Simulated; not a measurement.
# C₄H₄F₆O: single points with varied inputs, part 2 of 2

Gaussian basis; the settings change from run to run.

## (8) B2PLYP/cc-pVTZ-DK

Set apart from the defaults: atoms shaken by 0.08 Å.

in.yaml reads:

```yaml
crystal:
  periodic: [false, false, false]
  atoms:
    - {symbol: F, position_ang: [-1.759254, 1.817985, -1.149830]}
    - {symbol: C, position_ang: [-0.627348, 1.168596, -1.874745]}
    - {symbol: C, position_ang: [0.328918, 0.835726, -0.914223]}
    - {symbol: F, position_ang: [0.734799, 1.626710, -0.060189]}
    - {symbol: F, position_ang: [1.350366, 0.412845, -1.558363]}
    - {symbol: O, position_ang: [-0.166337, -0.162589, -0.149663]}
    - {symbol: C, position_ang: [0.776116, -0.714844, 0.848439]}
    - {symbol: F, position_ang: [1.192361, -1.963919, 0.227036]}
    - {symbol: C, position_ang: [-0.483196, -1.263043, 2.026982]}
    - {symbol: F, position_ang: [-1.101989, -2.169890, 1.564533]}
    - {symbol: F, position_ang: [0.320072, -1.690955, 2.780161]}
    - {symbol: H, position_ang: [-0.812677, 0.677628, -2.589772]}
    - {symbol: H, position_ang: [-0.266158, 2.097041, -2.553804]}
    - {symbol: H, position_ang: [1.364245, -0.104349, 1.213214]}
    - {symbol: H, position_ang: [-0.939234, -0.232492, 2.216569]}
basis:
  gaussian: {orbitals: cc-pVTZ-DK}
hamiltonian: {xc: {name: B2PLYP}}
output: {forces: true}
```

On the command line:

```sh
$ dft run in.yaml --threads 4 --pin off --events-out ev --progress --plain --max-ram 66560MiB --backend cuda --devices 0, --max-vram 37GiB
```

Log:

```text
Functional definition: B2PLYP
  name "B2PLYP"
  cite "Grimme, J. Chem. Phys. 124, 034108 (2006) doi:10.1063/1.2148954"
  cite "Becke, Phys. Rev. A 38, 3098 (1988) doi:10.1103/PhysRevA.38.3098"
  cite "Lee, Yang & Parr, Phys. Rev. B 37, 785 (1988) doi:10.1103/PhysRevB.37.785"
  parameter a = 0.53
  parameter c = 0.27
  exchange = (1 - a)*b88_x + a*exact_x
  correlation = (1 - c)*lyp_c + c*(mp2_os + mp2_ss)
2364 factors; integrals over basis functions are off by at most 8.5e-4 eV
mean field evaluation 1: about -22541.0477 eV, gradient 5.7e1 eV
mean field evaluation 2: about -22541.3135 eV, gradient 5.7e1 eV
mean field evaluation 4: about -22545.9338 eV, gradient 6.4e0 eV
mean field evaluation 8: about -22546.0062 eV, gradient 6.1e-1 eV
mean field evaluation 16: about -22546.0068 eV, gradient 4.1e-4 eV
mean field -22546.00679377 eV, -828.5504674387 hartree, gradient 5.6e-6 eV, S^2 0.000000; 0 other end points of the search recorded, 0 dependent functions left out
11 core orbitals not correlated: weight in the atoms' cores, before any rotation towards them, 1.000 or more for the frozen orbitals, at most 0.000 for the correlated occupied ones
reference -22546.00695209 eV, -828.5504732569 hartree; 34, 34 occupied and 341, 341 virtual orbitals, 2364 factors
second order -76.72713482 eV of doubles, -0.00000000 eV of singles
the calculation of the forces begins
Total energy: -22566.72327849 eV, -829.3117842101 hartree
Relativity: scalar
Atom 0 at    -1.759254     1.817985    -1.149830 Å, force     1.362897    -1.817285    -1.501940 eV/Å
Atom 1 at    -0.627348     1.168596    -1.874745 Å, force    -0.829185    14.445908     5.956658 eV/Å
Atom 2 at     0.328918     0.835726    -0.914223 Å, force    -1.521473    -5.242516     0.906056 eV/Å
Atom 3 at     0.734799     1.626710    -0.060189 Å, force     2.233927     7.160559     3.470853 eV/Å
Atom 4 at     1.350366     0.412845    -1.558363 Å, force     4.223483    -1.410637    -2.926817 eV/Å
Atom 5 at    -0.166337    -0.162589    -0.149663 Å, force     0.002775    -2.658257     1.452883 eV/Å
Atom 6 at     0.776116    -0.714844     0.848439 Å, force   -11.883489    -8.278103    -5.774047 eV/Å
Atom 7 at     1.192361    -1.963919     0.227036 Å, force     0.527929     2.447152     1.577568 eV/Å
Atom 8 at    -0.483196    -1.263043     2.026982 Å, force     2.945452    11.823327    -6.616683 eV/Å
Atom 9 at    -1.101989    -2.169890     1.564533 Å, force    -6.395240    -5.953072    -3.886701 eV/Å
Atom 10 at     0.320072    -1.690955     2.780161 Å, force     6.811966    -4.049441    10.485314 eV/Å
Atom 11 at    -0.812677     0.677628    -2.589772 Å, force    -3.559845    -8.481491    -8.597585 eV/Å
Atom 12 at    -0.266158     2.097041    -2.553804 Å, force    -0.074907    -1.495086     1.937190 eV/Å
Atom 13 at     1.364245    -0.104349     1.213214 Å, force     6.627311     5.344533     3.058027 eV/Å
Atom 14 at    -0.939234    -0.232492     2.216569 Å, force    -0.471601    -1.835591     0.459224 eV/Å
Dipole moment:     0.042155     0.285442     0.031597 e Å
```

It took 10 s on 1 × H100 (card shared with other runs) with 4 threads of AMD EPYC 7R13, shared host; peak host memory 2.3 GiB.

Largest force 15.648 eV/Å, dipole 1.39 D.

## (9) wPBEh/6-31G

Options: charge -1, multiplicity 2, atoms shaken by 0.15 Å, high accuracy.

in.yaml reads:

```yaml
crystal:
  periodic: [false, false, false]
  atoms:
    - {symbol: F, position_ang: [-1.612291, 1.906568, -1.158772]}
    - {symbol: C, position_ang: [-0.711048, 1.078851, -1.812190]}
    - {symbol: C, position_ang: [0.326531, 0.582855, -0.712112]}
    - {symbol: F, position_ang: [0.897668, 1.711398, -0.043375]}
    - {symbol: F, position_ang: [1.640233, 0.402604, -1.522908]}
    - {symbol: O, position_ang: [-0.066251, -0.092107, -0.178412]}
    - {symbol: C, position_ang: [0.680613, -0.712801, 0.606960]}
    - {symbol: F, position_ang: [1.264121, -1.920532, 0.414822]}
    - {symbol: C, position_ang: [-0.242147, -1.288384, 1.932101]}
    - {symbol: F, position_ang: [-1.013247, -2.009534, 1.594240]}
    - {symbol: F, position_ang: [0.492753, -1.949863, 2.710192]}
    - {symbol: H, position_ang: [-1.192234, 0.444405, -2.745563]}
    - {symbol: H, position_ang: [-0.173053, 1.930975, -2.728600]}
    - {symbol: H, position_ang: [1.606826, -0.359657, 1.065612]}
    - {symbol: H, position_ang: [-0.582556, -0.359384, 2.394773]}
basis:
  gaussian: {orbitals: 6-31G}
total_charge: -1
magnetization: {spin_polarized: true, initial_magnetization: 1}
hamiltonian: {xc: {name: wPBEh}}
accuracy: high
output: {forces: true}
```

On the command line:

```sh
$ dft run in.yaml --threads 4 --pin off --events-out ev --progress --plain --max-ram 66560MiB --backend cpu
```

Log:

```text
Functional definition: wPBEh
  name "wPBEh"
  cite "Heyd, Scuseria & Ernzerhof, J. Chem. Phys. 118, 8207 (2003) doi:10.1063/1.1564060"
  cite "Krukau, Vydrov, Izmaylov & Scuseria, J. Chem. Phys. 125, 224106 (2006) doi:10.1063/1.2404663"
  cite "Heyd & Scuseria, J. Chem. Phys. 120, 7274 (2004) doi:10.1063/1.1668634"
  cite "Ernzerhof & Perdew, J. Chem. Phys. 109, 3313 (1998) doi:10.1063/1.476928"
  cite "Perdew, Burke & Ernzerhof, Phys. Rev. Lett. 77, 3865 (1996) doi:10.1103/PhysRevLett.77.3865"
  parent pbe
  parameter a = 0.25
  parameter omega = 0.11/bohr
  exchange = wpbe_x - a*pbe_x_sr(omega) + a*exact_x_sr(omega)
  correlation = pbe_c
2690 factors; integrals over basis functions are off by at most 1.0e-8 eV
131 factors; integrals over basis functions are off by at most 7.5e-10 eV
mean field evaluation 1: about -22509.6089 eV, gradient 3.0e1 eV
mean field evaluation 2: about -22503.6875 eV, gradient 4.8e1 eV
mean field evaluation 4: about -22514.7028 eV, gradient 3.9e0 eV
mean field evaluation 8: about -22514.7669 eV, gradient 4.1e-1 eV
mean field evaluation 16: about -22514.7689 eV, gradient 4.2e-3 eV
mean field evaluation 32: about -22514.7689 eV, gradient 2.7e-7 eV
mean field -22514.76894386 eV, -827.4024976283 hartree, gradient 7.6e-8 eV, S^2 0.752530; 4 other end points of the search recorded, 0 dependent functions left out
the calculation of the forces begins
reference -22514.76894647 eV, -827.4024977241 hartree; 46, 45 occupied and 61, 62 virtual orbitals, 2690 factors
Total energy: -22514.76894647 eV, -827.4024977241 hartree
Atom 0 at    -1.612291     1.906568    -1.158772 Å, force    -2.580114     0.979956     0.807681 eV/Å
Atom 1 at    -0.711048     1.078851    -1.812190 Å, force     5.032297     1.705024    -5.303607 eV/Å
Atom 2 at     0.326531     0.582855    -0.712112 Å, force    19.353061    52.229262   -45.776289 eV/Å
Atom 3 at     0.897668     1.711398    -0.043375 Å, force     0.627184     2.104529     1.858602 eV/Å
Atom 4 at     1.640233     0.402604    -1.522908 Å, force     1.419908    -1.734139    -0.683280 eV/Å
Atom 5 at    -0.066251    -0.092107    -0.178412 Å, force   -27.700789   -45.219733    35.143102 eV/Å
Atom 6 at     0.680613    -0.712801     0.606960 Å, force     2.465729    -4.284918    13.300524 eV/Å
Atom 7 at     1.264121    -1.920532     0.414822 Å, force     3.022865    -8.104815    -2.761875 eV/Å
Atom 8 at    -0.242147    -1.288384     1.932101 Å, force    12.898731    19.610208    -0.023233 eV/Å
Atom 9 at    -1.013247    -2.009534     1.594240 Å, force   -19.538761   -15.389391    -8.613528 eV/Å
Atom 10 at     0.492753    -1.949863     2.710192 Å, force     6.864415    -3.306858     6.566676 eV/Å
Atom 11 at    -1.192234     0.444405    -2.745563 Å, force     0.113405     0.300790     2.909373 eV/Å
Atom 12 at    -0.173053     1.930975    -2.728600 Å, force    -0.804571    -1.904693     2.630860 eV/Å
Atom 13 at     1.606826    -0.359657     1.065612 Å, force    -0.594052     2.754979    -0.706891 eV/Å
Atom 14 at    -0.582556    -0.359384     2.394773 Å, force    -0.579308     0.259798     0.651885 eV/Å
Dipole moment:    -0.469401    -0.566221     0.823814 e Å
```

Wall time 14 s (4 threads of AMD EPYC 7R13, shared host); peak memory 1.1 GiB.

Largest force 72.097 eV/Å, ⟨S²⟩ 0.753.

## (10) B3LYP5/ANO-RCC-VTZP

Set apart from the defaults: multiplicity 3, restricted open-shell orbitals, finite nuclei, relativity set to scalar.

in.yaml reads:

```yaml
crystal:
  periodic: [false, false, false]
  atoms:
    - {symbol: F, position_ang: [-1.774210, 1.796539, -1.256090]}
    - {symbol: C, position_ang: [-0.688418, 1.287375, -1.907820]}
    - {symbol: C, position_ang: [0.330283, 0.789483, -0.905212]}
    - {symbol: F, position_ang: [0.745502, 1.796837, -0.102132]}
    - {symbol: F, position_ang: [1.425278, 0.373024, -1.577808]}
    - {symbol: O, position_ang: [-0.204973, -0.218408, -0.160361]}
    - {symbol: C, position_ang: [0.610687, -0.802636, 0.804413]}
    - {symbol: F, position_ang: [1.248690, -1.878715, 0.283111]}
    - {symbol: C, position_ang: [-0.299460, -1.247389, 1.940974]}
    - {symbol: F, position_ang: [-1.139815, -2.207076, 1.518182]}
    - {symbol: F, position_ang: [0.463841, -1.754529, 2.931900]}
    - {symbol: H, position_ang: [-0.996346, 0.451208, -2.538975]}
    - {symbol: H, position_ang: [-0.221794, 2.069856, -2.510384]}
    - {symbol: H, position_ang: [1.360657, -0.100637, 1.179989]}
    - {symbol: H, position_ang: [-0.881723, -0.405731, 2.329614]}
basis:
  gaussian: {orbitals: ANO-RCC-VTZP, nuclear_model: gaussian}
magnetization: {spin_polarized: false, initial_magnetization: 2}
hamiltonian: {xc: {name: B3LYP5}, pseudopotentials: {relativity: scalar}}
output: {forces: true}
```

On the command line:

```sh
$ dft run in.yaml --threads 4 --pin off --events-out ev --progress --plain --max-ram 66560MiB --backend cuda --devices 0, --max-vram 37GiB
```

Log:

```text
Functional definition: B3LYP5
  name "B3LYP5"
  cite "Stephens, Devlin, Chabalowski & Frisch, J. Phys. Chem. 98, 11623 (1994) doi:10.1021/j100096a001"
  cite "Becke, Phys. Rev. A 38, 3098 (1988) doi:10.1103/PhysRevA.38.3098"
  cite "Lee, Yang & Parr, Phys. Rev. B 37, 785 (1988) doi:10.1103/PhysRevB.37.785"
  cite "Vosko, Wilk & Nusair, Can. J. Phys. 58, 1200 (1980) doi:10.1139/p80-159"
  parameter a0 = 0.2
  parameter ax = 0.72
  parameter ac = 0.81
  exchange = (1 - a0 - ax)*slater_x + ax*b88_x + a0*exact_x
  correlation = (1 - ac)*vwn5_c + ac*lyp_c
2578 factors; their error is unknown
mean field evaluation 1: about -22560.2695 eV, gradient 7.0e1 eV
mean field evaluation 2: about -22522.7323 eV, gradient 1.4e2 eV
mean field evaluation 4: about -22564.8191 eV, gradient 4.0e1 eV
mean field evaluation 8: about -22571.1017 eV, gradient 9.0e0 eV
mean field evaluation 16: about -22571.3801 eV, gradient 9.8e-2 eV
mean field evaluation 32: about -22571.4214 eV, gradient 5.8e-5 eV
mean field evaluation 64: about -22570.8060 eV, gradient 7.4e0 eV
mean field evaluation 96: about -22564.0776 eV, gradient 5.7e1 eV
mean field evaluation 128: about -22570.1212 eV, gradient 5.3e0 eV
mean field -22571.42142636 eV, -829.4844379599 hartree, gradient 2.1e-5 eV, S^2 2.000000; 12 other end points of the search recorded, 0 dependent functions left out
the calculation of the forces begins
reference -22571.42175462 eV, -829.4844500230 hartree; 46, 44 occupied and 340, 342 virtual orbitals, 2578 factors
Total energy: -22571.42175462 eV, -829.4844500230 hartree
Relativity: scalar
Atom 0 at    -1.774210     1.796539    -1.256090 Å, force    -0.239402     0.084906     0.131770 eV/Å
Atom 1 at    -0.688418     1.287375    -1.907820 Å, force    -0.007521    -0.153514    -0.361926 eV/Å
Atom 2 at     0.330283     0.789483    -0.905212 Å, force     0.167660     1.335477    -0.535601 eV/Å
Atom 3 at     0.745502     1.796837    -0.102132 Å, force     0.137548     0.229031     0.273947 eV/Å
Atom 4 at     1.425278     0.373024    -1.577808 Å, force     0.105090    -0.318821    -0.043445 eV/Å
Atom 5 at    -0.204973    -0.218408    -0.160361 Å, force     0.168845    -1.593482     0.724161 eV/Å
Atom 6 at     0.610687    -0.802636     0.804413 Å, force    -0.545698     1.539500    -2.334926 eV/Å
Atom 7 at     1.248690    -1.878715     0.283111 Å, force     0.791830    -0.728520    -0.447208 eV/Å
Atom 8 at    -0.299460    -1.247389     1.940974 Å, force     0.607876    -3.072078     1.893170 eV/Å
Atom 9 at    -1.139815    -2.207076     1.518182 Å, force    -0.556615     0.496788    -0.159756 eV/Å
Atom 10 at     0.463841    -1.754529     2.931900 Å, force    -0.305821     0.868191    -0.462224 eV/Å
Atom 11 at    -0.996346     0.451208    -2.538975 Å, force    -0.031532     0.055442    -0.012379 eV/Å
Atom 12 at    -0.221794     2.069856    -2.510384 Å, force     0.004089    -0.049569     0.060967 eV/Å
Atom 13 at     1.360657    -0.100637     1.179989 Å, force     0.540781     0.066489     0.808390 eV/Å
Atom 14 at    -0.881723    -0.405731     2.329614 Å, force    -0.837132     1.240158     0.465061 eV/Å
Dipole moment:     0.109290    -0.013820    -0.833528 e Å
```

It took 20 s on 1 × H100 (card shared with other runs) with 4 threads of AMD EPYC 7R13, shared host; peak host memory 1.5 GiB.

Largest force 3.659 eV/Å, dipole 4.04 D.

## (11) All runs side by side

| level | charge | multiplicity | geometry | functions | energy (eV) | time |
| --- | --- | --- | --- | --- | --- | --- |
| PBE-QIDH/6-31++G** | 0 | 1 | shaken, point charge | 233 | -22526.461 | 4.1 s |
| wB97/def2-mTZVPP | 0 | 1 | relaxed | 264 | -22567.346 | 3.6 s |
| B3LYP/aug-cc-pVDZ | 0 | 1 | relaxed, point charge | 289 | -22564.556 | 3.9 s |
| BLYP/pcseg-2 | 0 | 1 | relaxed | 386 | -22568.268 | 5.5 s |
| PBE-QIDH/ANO-RCC-VTZP | 0 | 1 | shaken | 386 | -22563.354 | 6.5 s |
| r2SCAN50/STO-3G | 0 | 1 | relaxed | 59 | -22235.782 | 1.4 s |
| B2PLYP/cc-pVTZ-DK | 0 | 1 | shaken | 386 | -22566.723 | 10 s |
| wPBEh/6-31G | -1 | 2 | shaken | 107 | -22514.769 | 14 s |
| B3LYP5/ANO-RCC-VTZP | 0 | 3 | relaxed | 386 | -22571.422 | 20 s |

## (12) Summary of results

This closing draws on all 2 parts.

| quantity | value |
| --- | --- |
| runs | 9 |
| quickest | r2SCAN50/STO-3G, 1.4 s |
| slowest | B3LYP5/ANO-RCC-VTZP, 20 s |
| spread of total energies, same state and geometry | 332.5 eV |
| dipole, same state and geometry | 2.12 to 2.22 D |

In words: B3LYP5/ANO-RCC-VTZP took 14 times as long as r2SCAN50/STO-3G. The jobs differ in tasks and options as well as level. The totals spread over 332 eV; they can't be compared across methods or bases. At the PBE0-D4/def2-TZVP geometry and in the same state, the sound runs without point charges leave forces up to 1.38 eV/Å (BLYP/pcseg-2), against 15.6 eV/Å where the atoms were moved.
